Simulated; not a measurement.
# WI2O2: a trial structure relaxed

Aim: relax WI2O2 from this start, structure reported for this formula (Immm, No. 71), and see where it ends.

Method: DFT PBEsol, scalar-relativistic, plane waves, PAW.

1 further run of the same task is left out (set aside as unsound or not needed).

### Step 1. The starting structure

Symmetry: Immm, No. 71, orthorhombic system. Conventional cell: a = 3.748 Å, b = 3.905 Å, c = 16.628 Å, α = 90.00°, β = 90.00°, γ = 90.00°. W (site symmetry mmm) is surrounded by 4 O at 1.87 to 1.95 Å and 2 I at 2.67 Å. Around I (site symmetry mm2) lie 1 W at 2.67 Å. O (site symmetry mmm) has 2 W at 1.95 Å in its first shell of neighbours. Around O (site symmetry mmm) lie 2 W at 1.87 Å.

Coordinates:

```xyz
5
Lattice="-1.8742 1.9525 8.3141 1.8742 -1.9525 8.3141 1.8742 1.9525 -8.3141" Properties=species:S:1:pos:R:3 pbc="T T T"
W     0.0000    0.0000    0.0000
I     0.0000    0.0000    2.6725
I     0.0000    0.0000   13.9558
O     0.0000    1.9525    0.0000
O     1.8742    0.0000    0.0000
```

### Step 2. A first look at the start

Contents of input.yaml:

```yaml
crystal:
  lattice:
    - [-1.8742, 1.95245, 8.31415]
    - [1.8742, -1.95245, 8.31415]
    - [1.8742, 1.95245, -8.31415]
  atoms:
    - { symbol: W, position: [0.0, 0.0, 0.0] }
    - { symbol: I, position: [0.16072, 0.16072, 0.0] }
    - { symbol: I, position: [0.83928, 0.83928, 0.0] }
    - { symbol: O, position: [0.5, 0.0, 0.5] }
    - { symbol: O, position: [0.0, 0.5, 0.5] }
basis:
  ecutwfc: 420
kpoints:
  mp_grid: { grid: [6, 6, 6] }
hamiltonian:
  xc: pbesol
scf:
  occupations: { method: gaussian, width: 0.1 }
  lower_state_search: "off"
output:
  forces: true
  stress: true
  eigenvalues: true
```

Launch:

```console
dft run input.yaml --threads 1 --pin off --max-ram 2560MiB --backend cpu --events-out ev --progress --plain --runs-dir out
```

What it wrote (excerpt; [...] marks lines left out):

```text
[...]
SCF converged after 10 iterations
Free energy (F): -26243.984727 eV
[...]
E sigma→0 (E₀):  -26243.982798 eV
Entropy (-TS):   -0.003858 eV (-0.772 meV/atom)
Fermi energy:    7.042379 eV
[...]
--- Forces (eV/Å), atoms counted from 1 ---
  atom   1  W      0.00000000     0.00000000     0.00000000
  atom   2  I      0.00000000     0.00000000     0.19772237
  atom   3  I      0.00000000     0.00000000    -0.19772237
  atom   4  O      0.00000000     0.00000000     0.00000000
  atom   5  O      0.00000000     0.00000000     0.00000000
[...]
--- Stress (GPa, compression-positive) ---
        2.614008       0.000000       0.000000
        0.000000      -8.267680       0.000000
        0.000000       0.000000       1.631451
  P = ⅓ Tr σ = -1.3407 GPa (-13.407 kbar)
--- Band table (eV; the first three rows and the last of 46) ---
[...]
```

It took 15 s on 1 thread of Arm Neoverse V1, shared host; peak memory 0.46 GiB.

Read-out: pressure -1.3 GPa, largest force 0.20 eV/Å, gap on this mesh none (metal). By this gap the next run takes a mesh of 14×14×14.

### Step 3. The relaxation

input.yaml: that of step 2 with these lines changed.

```diff
@@ -14,3 +14,3 @@
 kpoints:
-  mp_grid: { grid: [6, 6, 6] }
+  mp_grid: { grid: [14, 14, 14] }
 hamiltonian:
@@ -19,3 +19,2 @@
   occupations: { method: gaussian, width: 0.1 }
-  lower_state_search: "off"
 output:
@@ -24 +23,6 @@
   eigenvalues: true
+relax:
+  adjacent_minimum: "off"
+  f_tol: 0.01
+  max_steps: 80
+  cell: { stress_tol: 0.05 }
```

Launch:

```console
dft run input.yaml --threads 1 --pin off --max-ram 2560MiB --backend cpu --events-out ev --progress --plain --runs-dir out
```

What it wrote:

```text
Warning: RAYON_NUM_THREADS=1 ignored (pool sized by the plan → 1); use --threads N
basis.fft_grid_basis auto: the FFT boxes are laid along the combinations [[1, 0, 1], [0, 1, 1], [0, 0, 1]] of the cell's own vectors, 3.905, 3.748 and 8.744 Å long. The dense box has 27×27×60 points. Along the cell's own vectors, as sized, it would have 60×60×60, 4.94 times as many. Of the 8 symmetry operations that the crystal satisfies within crystal.symmetry.tolerance (time reversal apart; of a slab, those that keep its plane) the dense box along the cell's own vectors carries 8, and the one as laid loses 6 of those. basis.fft_grid_basis: typed keeps the cell's own vectors: state it where this run's energies or levels are differenced outside the engine with another run's, or held beside a run that keeps those vectors.
Engine: dft, aarch64-unknown-linux-gnu
Pseudopotentials: kind: paw
Pseudopotential: W, paw, valence charge 14, recommended cutoff 420 eV (normal), W.paw
Pseudopotential: I, paw, valence charge 17, recommended cutoff 420 eV (normal), I.paw
Pseudopotential: O, paw, valence charge 6, recommended cutoff 420 eV (normal), O.paw
Functional definition: PBEsol
  exchange = pbesol_x
  correlation = pbesol_c
Crystal: 5 atoms, lattice volume = 121.695 Å³
Basis set: ecut = 420 eV, 2383 PW (Γ), FFT grids on a1+a3, a2+a3, a3, exchange–correlation on 54×54×120 points (8 copies of the dense FFT grid, shifted against one another)
Bands: 36, of which v1, the nominal top of the filled ones, is band 30 counted from 1 (29 counted from 0)
Symmetry: 8 space group operations
Space group: Immm (ITA 71), of the structure as read, at distance tolerance 5.0e-5 Å
k-points: 428 of 2744
Non-local potential: W, projectors of the file, l = 0: 3, l = 1: 2, l = 2: 2, l = 3: 1
Non-local potential: I, projectors of the file, l = 0: 2, l = 1: 2, l = 2: 2, l = 3: 2
Non-local potential: O, projectors of the file, l = 0: 2, l = 1: 2, l = 2: 1
PAW form: soft (Blöchl's): semilocal exchange-correlation on the pseudo side does not see the compensation charge
PAW frozen core: W, regenerated for the run's functional, and the local potential with it (the file was generated under x = pbe(κ = 0.804, μ = 0.2195149727645171), c = pbe(β = 0.06672455060314922))
PAW frozen core: I, regenerated for the run's functional, and the local potential with it (the file was generated under x = pbe(κ = 0.804, μ = 0.2195149727645171), c = pbe(β = 0.06672455060314922))
PAW frozen core: O, regenerated for the run's functional, and the local potential with it (the file was generated under x = pbe(κ = 0.804, μ = 0.2195149727645171), c = pbe(β = 0.06672455060314922))
PAW one-centre angular grid: W, 590 points (default); XC on 64 Gauss nodes
PAW one-centre angular grid: I, 590 points (default); XC on 64 Gauss nodes
PAW one-centre angular grid: O, 110 points (default); XC on 64 Gauss nodes
Initial density: superposition of atomic densities (neutral atoms: chi_scale 0, normalization atom), corrected by the library's trained network
Initial wavefunctions: pseudopotential atomic-orbital guess
Functional: x = pbesol(κ = 0.804, μ = 0.12345679012345678), c = pbesol(β = 0.046)
SCF iter   1: F=—  HF=-26244.021992 eV  |F-HF|=—  |Δ(HF+E_count)|=         —  Δρ=1.15e-2  dr2=1.97e-1  ethr=1.77e-3  ⟨swp⟩=7.2  Hψ=68039  notcnv=0
preconditioner: auto → LDOS  [metal: Δε(μ)=0.006 eV  Ē_g=10.018 eV  σ=0.100 eV  W_gap=0.04  n_scr=26 (ndim 8)  ℏωp=19.0 eV  f_vac=0.100  D(μ)=0.61/eV (n_scr^D=2)  β→1.0]
SCF iter   2: F=—  HF=-26244.238247 eV  |F-HF|=—  |Δ(HF+E_count)|=   2.16e-1  Δρ=3.01e-2  dr2=1.26e0  ethr=3.28e-4  ⟨swp⟩=3.0  Hψ=29764  notcnv=0  defer=809  recentre
SCF iter   3: F=—  HF=-26243.987454 eV  |F-HF|=—  |Δ(HF+E_count)|=   2.51e-1  Δρ=2.43e-3  dr2=6.09e-3  ethr=3.28e-4  ⟨swp⟩=2.7  Hψ=28070  notcnv=0  defer=609
SCF iter   4: F=—  HF=-26243.987051 eV  |F-HF|=—  |Δ(HF+E_count)|=   4.03e-4  Δρ=1.43e-3  dr2=2.65e-3  ethr=1.01e-5  ⟨swp⟩=2.0  Hψ=22260  notcnv=0  defer=674
SCF iter   5: F=—  HF=-26243.986617 eV  |F-HF|=—  |Δ(HF+E_count)|=   4.35e-4  Δρ=1.97e-4  dr2=3.38e-5  ethr=4.42e-6  ⟨swp⟩=2.0  Hψ=19699  notcnv=0  defer=674
SCF iter   6: F=—  HF=-26243.986545 eV  |F-HF|=—  |Δ(HF+E_count)|=   7.17e-5  Δρ=1.02e-4  dr2=1.05e-5  ethr=5.63e-8  ⟨swp⟩=2.0  Hψ=22018  notcnv=0  defer=676
SCF iter   7: F=—  HF=-26243.986546 eV  |F-HF|=—  |Δ(HF+E_count)|=   8.85e-7  Δρ=2.92e-5  dr2=1.67e-6  ethr=1.75e-8  ⟨swp⟩=2.0  Hψ=21276  notcnv=0  defer=676
SCF iter   8: F=-26243.986546 eV  HF=-26243.986546 eV  |F-HF|=3.79e-9  |Δ(HF+E_count)|=   1.92e-7  Δρ=8.35e-6  dr2=7.40e-8  ethr=1.67e-10  ⟨swp⟩=11.0  Hψ=74077  notcnv=0
SCF 1 converged in 8 iterations: F = -26243.986546 eV  dr2 = 7.40e-8
relax step   1: F+E_penalty+E_count = -26243.98654592 eV  Δ(F+E_penalty+E_count) = +0.000e0 eV  max|allowed force component| = 1.989e-1 eV/Å  Δτ_max = 0.0000 Å  P = -1.372 GPa  Ω = 121.695 Å³  (8 SCF iters, dr2 threshold 1.00e-7 eV, accepted)
Crystal: 5 atoms, lattice volume = 120.154 Å³
Basis set: ecut = 420 eV, 2357 PW (Γ), FFT grids on a1+a3, a2+a3, a3, exchange–correlation on 54×54×120 points (8 copies of the dense FFT grid, shifted against one another)
Initial density: handed on by an earlier stage of this run
Initial wavefunctions: those handed on with the density
iter 1 solved again at ethr=5.88e-5 eV; its pass at ethr=3.10e-3 eV (dr2=3.53e-2 eV) is discarded
SCF iter   1: F=—  HF=-26244.108412 eV  |F-HF|=—  |Δ(HF+E_count)|=         —  Δρ=5.44e-3  dr2=3.56e-2  ethr=5.88e-5  ⟨swp⟩=1.8  Hψ=86017  notcnv=0
preconditioner: auto → LDOS  [metal: Δε(μ)=0.002 eV  Ē_g=10.200 eV  σ=0.100 eV  W_gap=0.01  n_scr=26 (ndim 8)  ℏωp=19.2 eV  f_vac=0.088  D(μ)=1.00/eV (n_scr^D=2)  β→1.0]
SCF iter   2: F=—  HF=-26244.126637 eV  |F-HF|=—  |Δ(HF+E_count)|=   1.82e-2  Δρ=9.23e-3  dr2=1.57e-1  ethr=5.88e-5  ⟨swp⟩=3.7  Hψ=36361  notcnv=0  defer=1  recentre
SCF iter   3: F=—  HF=-26244.102828 eV  |F-HF|=—  |Δ(HF+E_count)|=   2.38e-2  Δρ=2.56e-3  dr2=9.58e-3  ethr=5.88e-5  ⟨swp⟩=2.2  Hψ=27043  notcnv=0  defer=407
SCF iter   4: F=—  HF=-26244.101313 eV  |F-HF|=—  |Δ(HF+E_count)|=   1.52e-3  Δρ=2.53e-4  dr2=6.79e-5  ethr=1.60e-5  ⟨swp⟩=2.0  Hψ=19677  notcnv=0  defer=407
SCF iter   5: F=—  HF=-26244.101233 eV  |F-HF|=—  |Δ(HF+E_count)|=   7.93e-5  Δρ=1.06e-4  dr2=1.70e-5  ethr=1.13e-7  ⟨swp⟩=2.0  Hψ=21769  notcnv=0  defer=407
SCF iter   6: F=—  HF=-26244.101233 eV  |F-HF|=—  |Δ(HF+E_count)|=   5.34e-7  Δρ=3.66e-5  dr2=1.08e-6  ethr=2.83e-8  ⟨swp⟩=2.0  Hψ=18738  notcnv=0  defer=407
SCF iter   7: F=-26244.101233 eV  HF=-26244.101233 eV  |F-HF|=3.16e-8  |Δ(HF+E_count)|=   3.45e-7  Δρ=9.79e-6  dr2=6.38e-8  ethr=8.33e-10  ⟨swp⟩=11.6  Hψ=71721  notcnv=0
SCF 2 converged in 7 iterations: F = -26244.101233 eV  dr2 = 6.38e-8
relax step   2: F+E_penalty+E_count = -26244.10123330 eV  Δ(F+E_penalty+E_count) = -1.147e-1 eV  max|allowed force component| = 1.490e-1 eV/Å  Δτ_max = 0.0121 Å  P = -0.131 GPa  Ω = 120.154 Å³  energy of the carried Pulay correction = +2.194e-3 eV  (7 SCF iters, dr2 threshold 5.00e-7 eV, accepted)
Crystal: 5 atoms, lattice volume = 121.235 Å³
Basis set: ecut = 420 eV, 2365 PW (Γ), FFT grids on a1+a3, a2+a3, a3, exchange–correlation on 54×54×120 points (8 copies of the dense FFT grid, shifted against one another)
iter 1 solved again at ethr=2.80e-5 eV; its pass at ethr=3.10e-3 eV (dr2=1.68e-2 eV) is discarded
SCF iter   1: F=—  HF=-26244.104542 eV  |F-HF|=—  |Δ(HF+E_count)|=         —  Δρ=2.18e-3  dr2=1.74e-2  ethr=2.80e-5  ⟨swp⟩=1.7  Hψ=78903  notcnv=0
preconditioner: auto → LDOS  [metal: Δε(μ)=0.008 eV  Ē_g=10.197 eV  σ=0.100 eV  W_gap=0.05  n_scr=26 (ndim 8)  ℏωp=19.1 eV  f_vac=0.094  D(μ)=1.01/eV (n_scr^D=2)  β→1.0]
SCF iter   2: F=—  HF=-26244.113644 eV  |F-HF|=—  |Δ(HF+E_count)|=   9.10e-3  Δρ=4.09e-3  dr2=9.80e-2  ethr=2.80e-5  ⟨swp⟩=2.6  Hψ=30553  notcnv=0  recentre
SCF iter   3: F=—  HF=-26244.102753 eV  |F-HF|=—  |Δ(HF+E_count)|=   1.09e-2  Δρ=7.92e-4  dr2=1.51e-3  ethr=2.80e-5  ⟨swp⟩=3.0  Hψ=33782  notcnv=0
SCF iter   4: F=—  HF=-26244.102628 eV  |F-HF|=—  |Δ(HF+E_count)|=   1.24e-4  Δρ=3.29e-4  dr2=1.24e-4  ethr=2.51e-6  ⟨swp⟩=1.9  Hψ=18394  notcnv=0  defer=2
SCF iter   5: F=—  HF=-26244.102518 eV  |F-HF|=—  |Δ(HF+E_count)|=   1.10e-4  Δρ=4.25e-5  dr2=1.14e-6  ethr=2.07e-7  ⟨swp⟩=2.0  Hψ=21230  notcnv=0  defer=2
SCF iter   6: F=-26244.102518 eV  HF=-26244.102518 eV  |F-HF|=5.28e-8  |Δ(HF+E_count)|=   2.66e-7  Δρ=8.21e-6  dr2=8.38e-8  ethr=8.33e-10  ⟨swp⟩=9.6  Hψ=69738  notcnv=0
SCF 3 converged in 6 iterations: F = -26244.102518 eV  dr2 = 8.38e-8
relax step   3: F+E_penalty+E_count = -26244.10251841 eV  Δ(F+E_penalty+E_count) = -1.285e-3 eV  max|allowed force component| = 6.649e-2 eV/Å  Δτ_max = 0.0411 Å  P = +0.163 GPa  Ω = 121.235 Å³  energy of the carried Pulay correction = +6.524e-4 eV  (6 SCF iters, dr2 threshold 5.00e-7 eV, accepted)
[... 10 lines left out ...]
relax step   4: F+E_penalty+E_count = -26244.10348031 eV  Δ(F+E_penalty+E_count) = -9.619e-4 eV  max|allowed force component| = 2.947e-3 eV/Å  Δτ_max = 0.0129 Å  P = -0.030 GPa  Ω = 120.982 Å³  energy of the carried Pulay correction = +1.012e-3 eV  (5 SCF iters, dr2 threshold 3.05e-7 eV, accepted)
[... 12 lines left out ...]
relax step   5: F+E_penalty+E_count = -26244.10376598 eV  Δ(F+E_penalty+E_count) = -2.857e-4 eV  max|allowed force component| = 3.032e-3 eV/Å  Δτ_max = 0.0000 Å  P = -0.030 GPa  Ω = 120.982 Å³  stress off target by 1.04e-1 GPa  SCF on the basis re-selected at this cell (its energy is not comparable with the rows above)  (8 SCF iters)
[... 10 lines left out ...]
relax step   6: F+E_penalty+E_count = -26244.10361553 eV  Δ(F+E_penalty+E_count) = +1.505e-4 eV  max|allowed force component| = 1.097e-3 eV/Å  Δτ_max = 0.0035 Å  P = -0.008 GPa  Ω = 121.109 Å³  energy of the carried Pulay correction = -1.868e-4 eV  (5 SCF iters, dr2 threshold 2.72e-8 eV, accepted)
iter 1 solved again at ethr=4.58e-7 eV; its pass at ethr=3.10e-3 eV (dr2=2.75e-4 eV) is discarded
SCF iter   1: F=—  HF=-26244.103905 eV  |F-HF|=—  |Δ(HF+E_count)|=         —  Δρ=7.79e-6  dr2=1.62e-8  ethr=4.58e-7  ⟨swp⟩=3.1  Hψ=106517  notcnv=0
eigensolver tolerance schedule: the retry pair's looser diagonalisation over-reported the residual by 16974.20 of it (diagonalisation noise at an unbounded share of the residual, at the tolerance the schedule requests for it); recorded, not acted on — ethr = c·dr2/N_el stays at c = 1.0e-1
preconditioner: auto → LDOS  [metal: Δε(μ)=0.003 eV  Ē_g=10.196 eV  σ=0.100 eV  W_gap=0.02  n_scr=26 (ndim 8)  ℏωp=19.1 eV  f_vac=0.092  D(μ)=1.02/eV (n_scr^D=2)  β→1.0]
SCF iter   2: F=—  HF=-26244.103820 eV  |F-HF|=—  |Δ(HF+E_count)|=   8.51e-5  Δρ=3.48e-6  dr2=1.12e-8  ethr=2.70e-11  ⟨swp⟩=3.8  Hψ=37298  notcnv=0
SCF iter   3: F=—  HF=-26244.103820 eV  |F-HF|=—  |Δ(HF+E_count)|=   1.25e-9  Δρ=2.49e-6  dr2=7.22e-9  ethr=1.86e-11  ⟨swp⟩=2.0  Hψ=22234  notcnv=0
SCF iter   4: F=—  HF=-26244.103820 eV  |F-HF|=—  |Δ(HF+E_count)|=   1.26e-9  Δρ=5.19e-7  dr2=4.56e-10  ethr=1.20e-11  ⟨swp⟩=2.0  Hψ=20040  notcnv=0
SCF iter   5: F=—  HF=-26244.103820 eV  |F-HF|=—  |Δ(HF+E_count)|=  5.09e-11  Δρ=2.55e-7  dr2=8.84e-11  ethr=1.00e-12  ⟨swp⟩=2.5  Hψ=24656  notcnv=0
SCF iter   6: F=-26244.103820 eV  HF=-26244.103820 eV  |F-HF|=0.00e0  |Δ(HF+E_count)|=  1.46e-11  Δρ=6.04e-8  dr2=8.26e-12  ethr=1.00e-12  ⟨swp⟩=7.6  Hψ=63402  notcnv=0
SCF 7 converged in 6 iterations: F = -26244.103820 eV  dr2 = 8.26e-12
relax step   7: F+E_penalty+E_count = -26244.10382035 eV  Δ(F+E_penalty+E_count) = -2.048e-4 eV  max|allowed force component| = 1.085e-3 eV/Å  Δτ_max = 0.0000 Å  P = -0.005 GPa  Ω = 121.109 Å³  stress off target by 1.47e-2 GPa  SCF on the basis re-selected at this cell (its energy is not comparable with the rows above)  (6 SCF iters)
basis re-selected at this cell: Δ(F+E_penalty+E_count) = -2.048e-4 eV, ΔP = +0.002 GPa vs the last step (what re-selecting the basis moved, of the pressure what is left beyond the Pulay correction that the steps carried, after the strain that the cell walked since its last selection, with what the two solves' SCF thresholds leave and, on support functions, any second-order correction that the steps lacked; it is no measure of the basis error at this ecutwfc). This SCF's stress stands 1.47e-2 GPa from its target on what of the cell is left free (relax.cell.stress_tol is 5.00e-2 GPa) and its largest allowed force component is 1.09e-3 eV/Å (relax.f_tol is 1.00e-2 eV/Å): within both
SCF converged after 6 iterations
Free energy (F): -26244.103820 eV
Harris-Foulkes:  -26244.103820 eV  (|F-HF|=0.00e0)
Internal energy: -26244.098732 eV  (E = F + TS)
E sigma→0 (E₀):  -26244.101276 eV
Entropy (-TS):   -0.005088 eV (-1.018 meV/atom)
Fermi energy:    7.028517 eV
--- Per-component energies (eV) ---
  E_band       = -1067.404304
  E_kinetic    = 1172.817198
  E_local      = -6538.070345  (includes V_loc(G=0)·N_el)
  E_nonlocal   = -80.641502
  E_hartree    = 3042.628487
  E_xc         = -661.527749
  E_vxc        = -677.405572  (∫ρ·V_xc dr)
  E_paw        = -18211.897876  (= ΣΔE_a)
  E_vpaw       = -1029.365975  (= ΣTr[D̂ρ^β])
  E_aug_tail   = 0.005027  (compensation charges beyond the density's cutoff)
  E_ewald      = -4968.528624
  E_core_change = 1.116652  (= ΣΔE_core)
  E_smearing   = -0.005088  (= −TS)
  E_closure    = -0.000000  (closes the sum)
  Σ components = -26244.103820   (vs F -26244.103820, Δ=0.00e0)
--- Forces (eV/Å), atoms counted from 1 ---
  atom   1  W      0.00000000     0.00000000     0.00000000
  atom   2  I      0.00000000     0.00000000    -0.00108535
  atom   3  I      0.00000000     0.00000000     0.00108535
  atom   4  O      0.00000000     0.00000000     0.00000000
  atom   5  O      0.00000000     0.00000000    -0.00000000
  max |Σ_I F_I| component: 2.17e-19 eV/Å
--- Stress (GPa, compression-positive) ---
        0.000946       0.000000       0.000000
        0.000000      -0.014722       0.000000
        0.000000       0.000000      -0.002317
  P = ⅓ Tr σ = -0.0054 GPa (-0.054 kbar)
--- Band table (eV; the first three rows and the last of 428) ---
  k-point 0: bands = ["-68.4374", "-37.5221", "-37.5184", "-37.4876", "-37.4876", "-37.4871", "-37.4870", "-37.4283", "-37.4281", "-37.4261", "-37.4259", "-32.7653", "-32.7651", "-32.5384", "-12.7335", "-12.1669", "-5.7864", "-5.2769", "2.1668", "2.4483", "2.7692", "2.7696", "3.8860", "4.3732", "4.3736", "5.3094", "5.3097", "6.1363", "6.5393", "6.9620", "6.9624", "7.5788", "7.5791", "9.3157", "11.7676", "12.4722"]
  k-point 1: bands = ["-68.4373", "-37.5220", "-37.5183", "-37.4877", "-37.4876", "-37.4871", "-37.4871", "-37.4281", "-37.4279", "-37.4262", "-37.4260", "-32.7695", "-32.7693", "-32.5379", "-12.6567", "-12.1121", "-5.7449", "-5.2458", "2.2067", "2.3605", "2.5276", "2.5812", "3.5632", "3.9032", "4.2796", "5.3335", "5.5564", "6.0848", "6.7109", "6.8041", "7.0232", "7.5307", "7.6031", "9.3869", "12.1929", "12.8335"]
  k-point 2: bands = ["-68.4373", "-37.5218", "-37.5181", "-37.4878", "-37.4876", "-37.4873", "-37.4871", "-37.4274", "-37.4273", "-37.4263", "-37.4262", "-32.7811", "-32.7808", "-32.5366", "-12.4345", "-11.9538", "-5.6267", "-5.1580", "1.9232", "1.9473", "2.1426", "2.3218", "2.9661", "2.9777", "4.2472", "5.3739", "5.7524", "5.8893", "6.1879", "6.4104", "7.6419", "7.8104", "7.9108", "9.5683", "13.2641", "13.6754"]
  k-point 427: bands = ["-68.4374", "-37.5220", "-37.5184", "-37.4877", "-37.4877", "-37.4870", "-37.4869", "-37.4283", "-37.4281", "-37.4261", "-37.4259", "-32.7653", "-32.7651", "-32.5384", "-12.7334", "-12.1669", "-5.6563", "-5.4360", "2.0750", "2.7678", "2.7682", "3.2193", "3.8866", "4.3737", "4.3741", "4.7578", "5.4350", "5.4352", "6.4891", "6.4896", "6.5393", "7.9957", "7.9959", "10.1481", "11.7674", "13.2926"]
--- Relaxed structure (5 steps of the walk, 5 accepted, 2 SCFs on fresh bases) ---
  F+E_penalty+E_count = -26244.10382035 eV   max|allowed force component| = 1.085e-3 eV/Å   (the final SCF, on the basis selected at the relaxed cell)
  cell:  # Å, volume = 121.1090 Å³
    - [-1.892441465688671, 1.8925467317764937, 8.45371161253797]
    - [1.892441465688671, -1.8925467317764937, 8.45371161253797]
    - [1.892441465688671, 1.8925467317764937, -8.45371161253797]
  atoms:
    - { symbol: W, position: [-8.345884911755537e-20, -8.345884911755537e-20, 0.0] }
    - { symbol: I, position: [0.15954400942488103, 0.15954400942488103, 0.0] }
    - { symbol: I, position: [0.840455990575119, 0.840455990575119, 0.0] }
    - { symbol: O, position: [0.5, -8.345884911755537e-20, 0.5] }
    - { symbol: O, position: [-8.345884911755537e-20, 0.5, 0.5] }
```

It took 14 min on 1 thread of Arm Neoverse V1, shared host; peak memory 1.4 GiB.

Relaxation path:

```csv
step,E - E(step 1) (eV/cell),largest force component (eV/Å),pressure (GPa),volume (Å³)
1,0.0000,0.1989,-1.37,121.70
2,-0.1147,0.1490,-0.13,120.15
3,-0.1160,0.0665,0.16,121.23
4,-0.1169,0.0029,-0.03,120.98
5,-0.1172,0.0030,-0.03,120.98
6,-0.1171,0.0011,-0.01,121.11
7,-0.1173,0.0011,-0.01,121.11
```

Step 1 is the start. Steps 5, 7 each repeat the geometry before them on a plane-wave basis chosen anew, so the energy can jump there without any move.

Lengths and angles in the start's conventional setting:

|  | before | after | change |
| --- | --- | --- | --- |
| a (Å) | 3.748 | 3.785 | +1.0 % |
| b (Å) | 3.905 | 3.785 | -3.1 % |
| c (Å) | 16.628 | 16.907 | +1.7 % |
| volume (Å³/atom) | 24.34 | 24.22 | -0.5 % |
| shortest distance (Å) | 1.874 | 1.892 | +1.0 % |
| space group (0.01 Å) | Immm | I4/mmm | changed |

### Step 4. A further run, with the input changed

Contents of input.yaml:

```yaml
crystal:
  lattice:
    - [-1.8924414657, 1.8925467318, 8.4537116125]
    - [1.8924414657, -1.8925467318, 8.4537116125]
    - [1.8924414657, 1.8925467318, -8.4537116125]
  atoms:
    - { symbol: W, position: [0.0, 0.0, 0.0] }
    - { symbol: I, position: [0.1595440094, 0.1595440094, 0.0] }
    - { symbol: I, position: [0.8404559906, 0.8404559906, 0.0] }
    - { symbol: O, position: [0.5, 0.0, 0.5] }
    - { symbol: O, position: [0.0, 0.5, 0.5] }
basis:
  ecutwfc: 420
kpoints:
  mp_grid: { grid: [14, 14, 14] }
hamiltonian:
  xc: pbesol
  hubbard: { sites: [{ species: W, l: f, u_eff: 4.0 }] }
scf:
  occupations: { method: gaussian, width: 0.1 }
  max_iter: 60
output:
  forces: true
  eigenvalues: true
  stress: true
```

Launch:

```console
dft run input.yaml --threads 1 --pin off --max-ram 2560MiB --backend cpu --events-out ev --progress --plain --runs-dir out
```

What it wrote:

```text
Error: inconsistent input (hamiltonian.hubbard.sites[].l, hamiltonian.hubbard.sites[].shell): hamiltonian.hubbard: the W pseudopotential carries no l=3 pseudo-atomic shell — pick an l its table provides
```

Run time: 0.33 s. Hardware: 1 thread of Arm Neoverse V1, shared host; peak memory 0.091 GiB.

### Step 5. What went wrong

The program refused the input before any cycle. The line that matters: «inconsistent input (hamiltonian.hubbard.sites[].l, hamiltonian.hubbard.sites[].shell): hamiltonian.hubbard: the W pseudopotential carries no l=3 pseudo-atomic shell — pick an l its table provides»

Look at the input: hamiltonian.hubbard.sites is [{species: W, l: f, u_eff: 4.0}]. There is no such shell to put a U on.

The cure: delete hamiltonian.hubbard.sites.

[end of part 1 of 2]
